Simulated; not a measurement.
**In3Bi: single points about a listed cell**

Aim: see how energy, forces, stress and gap of In3Bi answer to further strains and shifts, swapped elements, distortions that keep the symmetry. Nothing is relaxed unless a step says so.

Program: an electronic-structure code. Level of theory: DFT PBEsol, scalar-relativistic, plane waves, PAW. These are calculated values, not measurements.

1 further run of the same task is left out (it didn't finish).

**1. The structure to begin with**

Symmetry: Pm-3m, No. 221, cubic system. The conventional cell has a = 4.851 Å, b = 4.851 Å, c = 4.851 Å, α = 90.00°, β = 90.00°, γ = 90.00°. Around In (site symmetry 4/mmm) lie 8 In at 3.43 Å and 4 Bi at 3.43 Å. Bi (site symmetry m-3m) is surrounded by 12 In at 3.43 Å.

As a file:

```cif
data_structure
_symmetry_space_group_name_H-M 'Pm-3m'
_symmetry_Int_Tables_number 221
_cell_length_a 4.8508
_cell_length_b 4.8508
_cell_length_c 4.8508
_cell_angle_alpha 90.000
_cell_angle_beta 90.000
_cell_angle_gamma 90.000
_cell_volume 114.14
loop_
_atom_site_label
_atom_site_type_symbol
_atom_site_symmetry_multiplicity
_atom_site_Wyckoff_symbol
_atom_site_fract_x
_atom_site_fract_y
_atom_site_fract_z
_atom_site_occupancy
In1 In 3 c 0.00000 0.50000 0.50000 1
Bi1 Bi 1 a 0.00000 0.00000 0.00000 1
```

The structure comes from the Materials Project (structure only).

**2. A distortion that keeps the symmetry**

Against the listed cell: strain xx, yy, zz, yz, xz, xy = +3.7, +3.7, +3.7, +0.0, +0.0, +0.0 %.

Contents of input.yaml:

```yaml
crystal:
  lattice:
    - [5.0306273216, 0.0, 0.0]
    - [0.0, 5.0306273216, 0.0]
    - [0.0, 0.0, 5.0306273216]
  atoms:
    - { symbol: In, position: [0.0, 0.5, 0.5] }
    - { symbol: In, position: [0.5, 0.0, 0.5] }
    - { symbol: In, position: [0.5, 0.5, 0.0] }
    - { symbol: Bi, position: [0.0, 0.0, 0.0] }
basis:
  ecutwfc: 420
kpoints:
  mp_grid: { grid: [10, 10, 10] }
hamiltonian:
  xc: pbesol
scf:
  occupations: { method: gaussian, width: 0.1 }
output:
  forces: true
  stress: true
  eigenvalues: true
```

Command:

```bash
$ dft run input.yaml --threads 1 --pin off --max-ram 1331MiB --backend cpu --events-out ev --progress --plain --runs-dir out
```

Standard output, shortened:

```text
Warning: RAYON_NUM_THREADS=1 ignored (pool sized by the plan → 1); use --threads N
[...]
Pseudopotentials: kind: paw
Pseudopotential: In, paw, valence charge 13, recommended cutoff 420 eV (normal), In.paw
Pseudopotential: Bi, paw, valence charge 15, recommended cutoff 420 eV (normal), Bi.paw
Functional definition: PBEsol
[...]
Crystal: 4 atoms, lattice volume = 127.311 Å³
Basis set: ecut = 420 eV, 2517 PW (Γ), exchange–correlation on 72×72×72 points (8 copies of the dense FFT grid, shifted against one another)
Bands: 33, of which v1, the nominal top of the filled ones, is band 27 counted from 1 (26 counted from 0)
Symmetry: 48 space group operations
Space group: Pm-3m (ITA 221), of the structure as read, at distance tolerance 5.0e-5 Å
k-points: 56 of 1000
[...]
SCF iter   1: F=—  HF=-28817.893812 eV  |F-HF|=—  |Δ(HF+E_count)|=         —  Δρ=2.35e-3  dr2=5.97e-3  ethr=1.77e-3  ⟨swp⟩=7.1  Hψ=8326  notcnv=0  defer=2
[...]
SCF iter   7: F=-28817.889684 eV  HF=-28817.889684 eV  |F-HF|=4.83e-9  |Δ(HF+E_count)|=   5.52e-8  Δρ=2.10e-6  dr2=8.28e-9  ethr=1.85e-10  ⟨swp⟩=9.1  Hψ=7155  notcnv=0
[...]
SCF converged after 7 iterations
Free energy (F): -28817.889684 eV
[...]
E sigma→0 (E₀):  -28817.884597 eV
Entropy (-TS):   -0.010175 eV (-2.544 meV/atom)
Fermi energy:    8.345368 eV
[...]
--- Forces (eV/Å), atoms counted from 1 ---
  atom   1  In     0.00000000    -0.00000000     0.00000000
  atom   2  In     0.00000000    -0.00000000    -0.00000000
  atom   3  In     0.00000000     0.00000000     0.00000000
  atom   4  Bi    -0.00000000     0.00000000    -0.00000000
[...]
--- Stress (GPa, compression-positive) ---
       -4.595118      -0.000000       0.000000
        0.000000      -4.595118      -0.000000
        0.000000      -0.000000      -4.595118
  P = ⅓ Tr σ = -4.5951 GPa (-45.951 kbar)
--- Band table (eV; the first three rows and the last of 56) ---
[...]
```

It took 24 s on 1 thread of an x86-64 CPU, shared host; peak memory 0.5 GiB.

**3. Variant: mp_grid.grid [3, 3, 3], xc lda**

Changes to input.yaml since step 2:

```diff
@@ -13,5 +13,5 @@
 kpoints:
-  mp_grid: { grid: [10, 10, 10] }
+  mp_grid: { grid: [3, 3, 3] }
 hamiltonian:
-  xc: pbesol
+  xc: lda
 scf:
@@ -20,3 +20,3 @@
   forces: true
+  eigenvalues: true
   stress: true
-  eigenvalues: true
```

Command:

```bash
$ dft run input.yaml --threads 1 --pin off --max-ram 1331MiB --backend cpu --events-out ev --progress --plain --runs-dir out
```

Standard output, shortened:

```text
Warning: RAYON_NUM_THREADS=1 ignored (pool sized by the plan → 1); use --threads N
[...]
Pseudopotentials: kind: paw
Pseudopotential: In, paw, valence charge 13, recommended cutoff 420 eV (normal), In.paw
Pseudopotential: Bi, paw, valence charge 15, recommended cutoff 420 eV (normal), Bi.paw
Functional definition: SPW92
[...]
Crystal: 4 atoms, lattice volume = 127.311 Å³
Basis set: ecut = 420 eV, 2517 PW (Γ)
Bands: 33, of which v1, the nominal top of the filled ones, is band 27 counted from 1 (26 counted from 0)
Symmetry: 48 space group operations
Space group: Pm-3m (ITA 221), of the structure as read, at distance tolerance 5.0e-5 Å
k-points: 4 of 27
[...]
SCF iter   1: F=—  HF=-28456.736079 eV  |F-HF|=—  |Δ(HF+E_count)|=         —  Δρ=6.51e-3  dr2=3.46e-2  ethr=1.77e-3  ⟨swp⟩=5.8  Hψ=559  notcnv=0
[...]
SCF iter   6: F=-28456.725784 eV  HF=-28456.725784 eV  |F-HF|=1.27e-8  |Δ(HF+E_count)|=   7.80e-8  Δρ=5.44e-6  dr2=4.48e-8  ethr=1.85e-10  ⟨swp⟩=7.8  Hψ=635  notcnv=0
[...]
SCF converged after 6 iterations
Free energy (F): -28456.725784 eV
[...]
E sigma→0 (E₀):  -28456.717884 eV
Entropy (-TS):   -0.015799 eV (-3.950 meV/atom)
Fermi energy:    8.456675 eV
[...]
--- Forces (eV/Å), atoms counted from 1 ---
  atom   1  In     0.00000000    -0.00000000     0.00000000
  atom   2  In     0.00000000    -0.00000000    -0.00000000
  atom   3  In    -0.00000000    -0.00000000     0.00000000
  atom   4  Bi    -0.00000000     0.00000000    -0.00000000
[...]
--- Stress (GPa, compression-positive) ---
       -5.171587      -0.000000       0.000000
        0.000000      -5.171587       0.000000
        0.000000       0.000000      -5.171587
  P = ⅓ Tr σ = -5.1716 GPa (-51.716 kbar)
--- Band table (eV) ---
[...]
```

Run time: 3.2 s. Hardware: 1 thread of an x86-64 CPU, shared host; peak memory 0.35 GiB.

```csv
run,ending,energy change,pressure (GPa),gap (eV),force (eV/Å),cycles,time
step 2,converged,-,-4.6,0.00,0.00,7,24 s
variant,converged,not comparable,-5.2,0.00,0.00,6,3.2 s
```

A change of functional puts the total energy on another scale; the pressure goes from -4.6 to -5.2 GPa. The k-point mesh changed too. Cost: 6 SCF cycles against 7, 3.2 s against 24 s.

**4. A change within the space group**

The change: strain xx, yy, zz, yz, xz, xy = +2.2, +2.2, +2.2, +0.0, +0.0, +0.0 %.

Changes to input.yaml since step 2:

```diff
@@ -2,5 +2,5 @@
   lattice:
-    - [5.0306273216, 0.0, 0.0]
-    - [0.0, 5.0306273216, 0.0]
-    - [0.0, 0.0, 5.0306273216]
+    - [4.9567017224, 0.0, 0.0]
+    - [0.0, 4.9567017224, 0.0]
+    - [0.0, 0.0, 4.9567017224]
   atoms:
```

Command:

```bash
$ dft run input.yaml --threads 1 --pin off --max-ram 1331MiB --backend cpu --events-out ev --progress --plain --runs-dir out
```

Standard output, shortened:

```text
Warning: RAYON_NUM_THREADS=1 ignored (pool sized by the plan → 1); use --threads N
[...]
Pseudopotentials: kind: paw
Pseudopotential: In, paw, valence charge 13, recommended cutoff 420 eV (normal), In.paw
Pseudopotential: Bi, paw, valence charge 15, recommended cutoff 420 eV (normal), Bi.paw
Functional definition: PBEsol
[...]
Crystal: 4 atoms, lattice volume = 121.781 Å³
Basis set: ecut = 420 eV, 2373 PW (Γ), exchange–correlation on 72×72×72 points (8 copies of the dense FFT grid, shifted against one another)
Bands: 33, of which v1, the nominal top of the filled ones, is band 27 counted from 1 (26 counted from 0)
Symmetry: 48 space group operations
Space group: Pm-3m (ITA 221), of the structure as read, at distance tolerance 5.0e-5 Å
k-points: 56 of 1000
[...]
SCF iter   1: F=—  HF=-28818.036634 eV  |F-HF|=—  |Δ(HF+E_count)|=         —  Δρ=2.53e-3  dr2=7.00e-3  ethr=1.77e-3  ⟨swp⟩=7.0  Hψ=8326  notcnv=0  defer=3
[...]
SCF iter   7: F=-28818.032072 eV  HF=-28818.032072 eV  |F-HF|=5.42e-9  |Δ(HF+E_count)|=   7.67e-8  Δρ=2.04e-6  dr2=8.86e-9  ethr=1.85e-10  ⟨swp⟩=9.1  Hψ=7494  notcnv=0
[...]
SCF converged after 7 iterations
Free energy (F): -28818.032072 eV
[...]
E sigma→0 (E₀):  -28818.026829 eV
Entropy (-TS):   -0.010485 eV (-2.621 meV/atom)
Fermi energy:    8.928994 eV
[...]
--- Forces (eV/Å), atoms counted from 1 ---
  atom   1  In     0.00000000     0.00000000     0.00000000
  atom   2  In    -0.00000000    -0.00000000     0.00000000
  atom   3  In     0.00000000    -0.00000000     0.00000000
  atom   4  Bi    -0.00000000     0.00000000    -0.00000000
[...]
--- Stress (GPa, compression-positive) ---
       -3.605553      -0.000000       0.000000
        0.000000      -3.605553       0.000000
        0.000000       0.000000      -3.605553
  P = ⅓ Tr σ = -3.6056 GPa (-36.056 kbar)
--- Band table (eV; the first three rows and the last of 56) ---
[...]
```

It took 24 s on 1 thread of an x86-64 CPU, shared host; peak memory 0.5 GiB.

**5. Substitution of an element, cell strained: In → B, first probe**

What differs from the listed cell: B takes all sites of In, and lengths are scaled by 0.818 as a first guess of the size; strain xx, yy, zz, yz, xz, xy = +4.4, +4.4, +4.4, +0.0, +0.0, +0.0 %.

Contents of input.yaml:

```yaml
crystal:
  lattice:
    - [4.1423967832, 0.0, 0.0]
    - [0.0, 4.1423967832, 0.0]
    - [0.0, 0.0, 4.1423967832]
  atoms:
    - { symbol: B, position: [0.0, 0.5, 0.5] }
    - { symbol: B, position: [0.5, 0.0, 0.5] }
    - { symbol: B, position: [0.5, 0.5, 0.0] }
    - { symbol: Bi, position: [0.0, 0.0, 0.0] }
basis:
  ecutwfc: 420
kpoints:
  mp_grid: { grid: [4, 4, 4] }
hamiltonian:
  xc: pbesol
scf:
  occupations: { method: gaussian, width: 0.1 }
output:
  forces: true
  stress: true
  eigenvalues: true
```

Command:

```bash
$ dft run input.yaml --threads 1 --pin off --max-ram 1331MiB --backend cpu --events-out ev --progress --plain --runs-dir out
```

Standard output, shortened:

```text
[...]
SCF converged after 6 iterations
Free energy (F): -12689.665283 eV
[...]
E sigma→0 (E₀):  -12689.657074 eV
Entropy (-TS):   -0.016417 eV (-4.104 meV/atom)
Fermi energy:    7.142613 eV
[...]
--- Forces (eV/Å), atoms counted from 1 ---
  atom   1  B      0.00000000     0.00000000     0.00000000
  atom   2  B      0.00000000    -0.00000000    -0.00000000
  atom   3  B      0.00000000     0.00000000     0.00000000
  atom   4  Bi    -0.00000000     0.00000000     0.00000000
[...]
--- Stress (GPa, compression-positive) ---
      -17.276959       0.000000       0.000000
        0.000000     -17.276959       0.000000
        0.000000       0.000000     -17.276959
  P = ⅓ Tr σ = -17.2770 GPa (-172.770 kbar)
--- Band table (eV; the first three rows and the last of 10) ---
  k-point 0: bands = ["-15.6242", "-15.6242", "-15.5932", "-15.5932", "-15.5932", "-5.3731", "2.2066", "4.0348", "4.0348", "4.0348", "4.0870", "4.0870", "9.2914", "9.2914", "9.2914", "10.4311"]
[...]
```

It took 2.8 s on 1 thread of an x86-64 CPU, shared host; peak memory 0.32 GiB.

**6. Substitution of an element, cell strained: In → B**

Changes to input.yaml since step 5:

```diff
@@ -13,3 +13,3 @@
 kpoints:
-  mp_grid: { grid: [4, 4, 4] }
+  mp_grid: { grid: [10, 10, 10] }
 hamiltonian:
```

Command:

```bash
$ dft run input.yaml --threads 1 --pin off --max-ram 1331MiB --backend cpu --events-out ev --progress --plain --runs-dir out
```

Standard output, shortened:

```text
Warning: RAYON_NUM_THREADS=1 ignored (pool sized by the plan → 1); use --threads N
[...]
Pseudopotentials: kind: paw
Pseudopotential: B, paw, valence charge 3, recommended cutoff 420 eV (normal), B.paw
Pseudopotential: Bi, paw, valence charge 15, recommended cutoff 420 eV (normal), Bi.paw
Functional definition: PBEsol
[...]
Crystal: 4 atoms, lattice volume = 71.081 Å³
Basis set: ecut = 420 eV, 1357 PW (Γ), exchange–correlation on 60×60×60 points (8 copies of the dense FFT grid, shifted against one another)
Bands: 16, of which v1, the nominal top of the filled ones, is band 12 counted from 1 (11 counted from 0)
Symmetry: 48 space group operations
Space group: Pm-3m (ITA 221), of the structure as read, at distance tolerance 4.1e-5 Å
k-points: 56 of 1000
[...]
SCF iter   1: F=—  HF=-12689.735852 eV  |F-HF|=—  |Δ(HF+E_count)|=         —  Δρ=4.70e-3  dr2=2.81e-2  ethr=1.77e-3  ⟨swp⟩=5.3  Hψ=4184  notcnv=0
[...]
SCF iter   6: F=-12689.727137 eV  HF=-12689.727137 eV  |F-HF|=9.66e-9  |Δ(HF+E_count)|=   5.69e-8  Δρ=5.78e-6  dr2=3.58e-8  ethr=4.17e-10  ⟨swp⟩=6.3  Hψ=4564  notcnv=0
[...]
SCF converged after 6 iterations
Free energy (F): -12689.727137 eV
[...]
E sigma→0 (E₀):  -12689.721035 eV
Entropy (-TS):   -0.012205 eV (-3.051 meV/atom)
Fermi energy:    7.180575 eV
[...]
--- Forces (eV/Å), atoms counted from 1 ---
  atom   1  B      0.00000000    -0.00000000     0.00000000
  atom   2  B     -0.00000000    -0.00000000     0.00000000
  atom   3  B      0.00000000     0.00000000    -0.00000000
  atom   4  Bi     0.00000000     0.00000000    -0.00000000
[...]
--- Stress (GPa, compression-positive) ---
      -14.703515       0.000000       0.000000
        0.000000     -14.703515      -0.000000
        0.000000      -0.000000     -14.703515
  P = ⅓ Tr σ = -14.7035 GPa (-147.035 kbar)
--- Band table (eV; the first three rows and the last of 56) ---
  k-point 0: bands = ["-15.6320", "-15.6320", "-15.6013", "-15.6013", "-15.6013", "-5.3763", "2.2235", "4.0466", "4.0466", "4.0466", "4.1165", "4.1165", "9.3210", "9.3210", "9.3210", "10.4575"]
[...]
```

It took 7.3 s on 1 thread of an x86-64 CPU, shared host; peak memory 0.38 GiB.

**7. Variant: mixing.algorithm msr1, mixing.beta 0.5, mixing.ndim 8, eigensolver.kind davidson**

Changes to input.yaml since step 6:

```diff
@@ -18,5 +18,7 @@
   occupations: { method: gaussian, width: 0.1 }
+  mixing: { algorithm: msr1, beta: 0.5, ndim: 8 }
+  eigensolver: { kind: davidson }
 output:
   forces: true
+  eigenvalues: true
   stress: true
-  eigenvalues: true
```

Command:

```bash
$ dft run input.yaml --threads 1 --pin off --max-ram 1331MiB --backend cpu --events-out ev --progress --plain --runs-dir out
```

Standard output, shortened:

```text
Warning: RAYON_NUM_THREADS=1 ignored (pool sized by the plan → 1); use --threads N
[...]
Pseudopotentials: kind: paw
Pseudopotential: B, paw, valence charge 3, recommended cutoff 420 eV (normal), B.paw
Pseudopotential: Bi, paw, valence charge 15, recommended cutoff 420 eV (normal), Bi.paw
Functional definition: PBEsol
[...]
Crystal: 4 atoms, lattice volume = 71.081 Å³
Basis set: ecut = 420 eV, 1357 PW (Γ), exchange–correlation on 60×60×60 points (8 copies of the dense FFT grid, shifted against one another)
Bands: 16, of which v1, the nominal top of the filled ones, is band 12 counted from 1 (11 counted from 0)
Symmetry: 48 space group operations
Space group: Pm-3m (ITA 221), of the structure as read, at distance tolerance 4.1e-5 Å
k-points: 56 of 1000
[...]
SCF iter   1: F=—  HF=-12689.734579 eV  |F-HF|=—  |Δ(HF+E_count)|=         —  Δρ=4.71e-3  dr2=2.75e-2  ethr=1.77e-3  ⟨swp⟩=5.1  Hψ=3815  notcnv=0
[...]
SCF iter   7: F=-12689.727137 eV  HF=-12689.727137 eV  |F-HF|=1.95e-9  |Δ(HF+E_count)|=   3.20e-8  Δρ=1.62e-6  dr2=2.45e-9  ethr=7.06e-10  ⟨swp⟩=4.1  Hψ=2097  notcnv=0
[...]
SCF converged after 7 iterations
Free energy (F): -12689.727137 eV
[...]
E sigma→0 (E₀):  -12689.721035 eV
Entropy (-TS):   -0.012205 eV (-3.051 meV/atom)
Fermi energy:    7.180578 eV
[...]
--- Forces (eV/Å), atoms counted from 1 ---
  atom   1  B      0.00000000     0.00000000     0.00000000
  atom   2  B      0.00000000    -0.00000000    -0.00000000
  atom   3  B      0.00000000    -0.00000000    -0.00000000
  atom   4  Bi     0.00000000    -0.00000000    -0.00000000
[...]
--- Stress (GPa, compression-positive) ---
      -14.703522      -0.000000       0.000000
        0.000000     -14.703522      -0.000000
        0.000000       0.000000     -14.703522
  P = ⅓ Tr σ = -14.7035 GPa (-147.035 kbar)
--- Band table (eV; the first three rows and the last of 56) ---
  k-point 0: bands = ["-15.6321", "-15.6321", "-15.6014", "-15.6014", "-15.6014", "-5.3763", "2.2235", "4.0467", "4.0467", "4.0467", "4.1165", "4.1165", "9.3210", "9.3210", "9.3210", "10.4575"]
[...]
```

It took 12 s on 1 thread of an x86-64 CPU, shared host; peak memory 0.35 GiB.

```csv
run,ending,energy change,pressure (GPa),gap (eV),force (eV/Å),cycles,time
step 6,converged,0,-14.7,0.00,0.00,6,7.3 s
variant,converged,0.0 meV/atom,-14.7,0.00,0.00,7,12 s
```

The changed mixing and solver doesn't alter the result here (within 0.5 meV/atom). Cost: 7 SCF cycles against 6, 12 s against 7.3 s.

**8. A distortion that keeps the symmetry**

The change: strain xx, yy, zz, yz, xz, xy = +3.7, +3.7, +3.7, +0.0, +0.0, +0.0 %.

Contents of input.yaml:

```yaml
crystal:
  lattice:
    - [5.0291720933, 0.0, 0.0]
    - [0.0, 5.0291720933, 0.0]
    - [0.0, 0.0, 5.0291720933]
  atoms:
    - { symbol: In, position: [0.0, 0.5, 0.5] }
    - { symbol: In, position: [0.5, 0.0, 0.5] }
    - { symbol: In, position: [0.5, 0.5, 0.0] }
    - { symbol: Bi, position: [0.0, 0.0, 0.0] }
basis:
  ecutwfc: 420
kpoints:
  mp_grid: { grid: [10, 10, 10] }
hamiltonian:
  xc: pbesol
scf:
  occupations: { method: gaussian, width: 0.1 }
output:
  forces: true
  stress: true
  eigenvalues: true
  populations: true
```

Command:

```bash
$ dft run input.yaml --threads 1 --pin off --max-ram 1331MiB --backend cpu --events-out ev --progress --plain --runs-dir out
```

Standard output, shortened:

```text
Warning: RAYON_NUM_THREADS=1 ignored (pool sized by the plan → 1); use --threads N
[...]
Pseudopotentials: kind: paw
Pseudopotential: In, paw, valence charge 13, recommended cutoff 420 eV (normal), In.paw
Pseudopotential: Bi, paw, valence charge 15, recommended cutoff 420 eV (normal), Bi.paw
Functional definition: PBEsol
[...]
Crystal: 4 atoms, lattice volume = 127.201 Å³
Basis set: ecut = 420 eV, 2517 PW (Γ), exchange–correlation on 72×72×72 points (8 copies of the dense FFT grid, shifted against one another)
Bands: 33, of which v1, the nominal top of the filled ones, is band 27 counted from 1 (26 counted from 0)
Symmetry: 48 space group operations
Space group: Pm-3m (ITA 221), of the structure as read, at distance tolerance 5.0e-5 Å
k-points: 56 of 1000
[...]
SCF converged after 7 iterations
Free energy (F): -28817.892850 eV
[...]
E sigma→0 (E₀):  -28817.887760 eV
Entropy (-TS):   -0.010180 eV (-2.545 meV/atom)
Fermi energy:    8.356537 eV
[...]
--- Forces (eV/Å), atoms counted from 1 ---
  atom   1  In     0.00000000    -0.00000000    -0.00000000
  atom   2  In    -0.00000000    -0.00000000     0.00000000
  atom   3  In     0.00000000    -0.00000000     0.00000000
  atom   4  Bi    -0.00000000     0.00000000     0.00000000
[...]
--- Stress (GPa, compression-positive) ---
       -4.578169      -0.000000      -0.000000
        0.000000      -4.578169       0.000000
        0.000000       0.000000      -4.578169
  P = ⅓ Tr σ = -4.5782 GPa (-45.782 kbar)
--- Band table (eV; the first three rows and the last of 56) ---
[...]
--- Löwdin populations: 4 sites ---
  site symbol       q [e]
     0     In     13.0356
     1     In     13.0356
     2     In     13.0356
     3     Bi     14.8067
  spilling = 0.001603 (of n_electrons = 54.000000)
```

It took 29 s on 1 thread of an x86-64 CPU, shared host; peak memory 0.49 GiB.

Site by site:

```csv
atom,Löwdin electrons
In1,13.04
In2,13.04
In3,13.04
Bi4,14.81
```

**9. Results**

| step | case | energy (meV/atom) | pressure (GPa) | largest force (eV/Å) | gap on the mesh (eV) |
| --- | --- | --- | --- | --- | --- |
| 2 | a distortion that keeps the symmetry | +0.0 | -4.6 | 0.00 | 0.00 |
| 4 | a change within the space group | -35.6 | -3.6 | 0.00 | 0.00 |
| 6 | substitution of an element, cell strained: In → B | n/a | -14.7 | 0.00 | 0.00 |
| 8 | a distortion that keeps the symmetry | -0.8 | -4.6 | 0.00 | 0.00 |

Energies are counted from step 2, with the smearing taken to zero. Other atoms or functionals have another zero of energy (n/a). A gap of 0.00 means none on the mesh at this level.

In words: The distorted cells of the listed formula and level show no gap on the mesh. Spin-orbit coupling is left out for Bi.
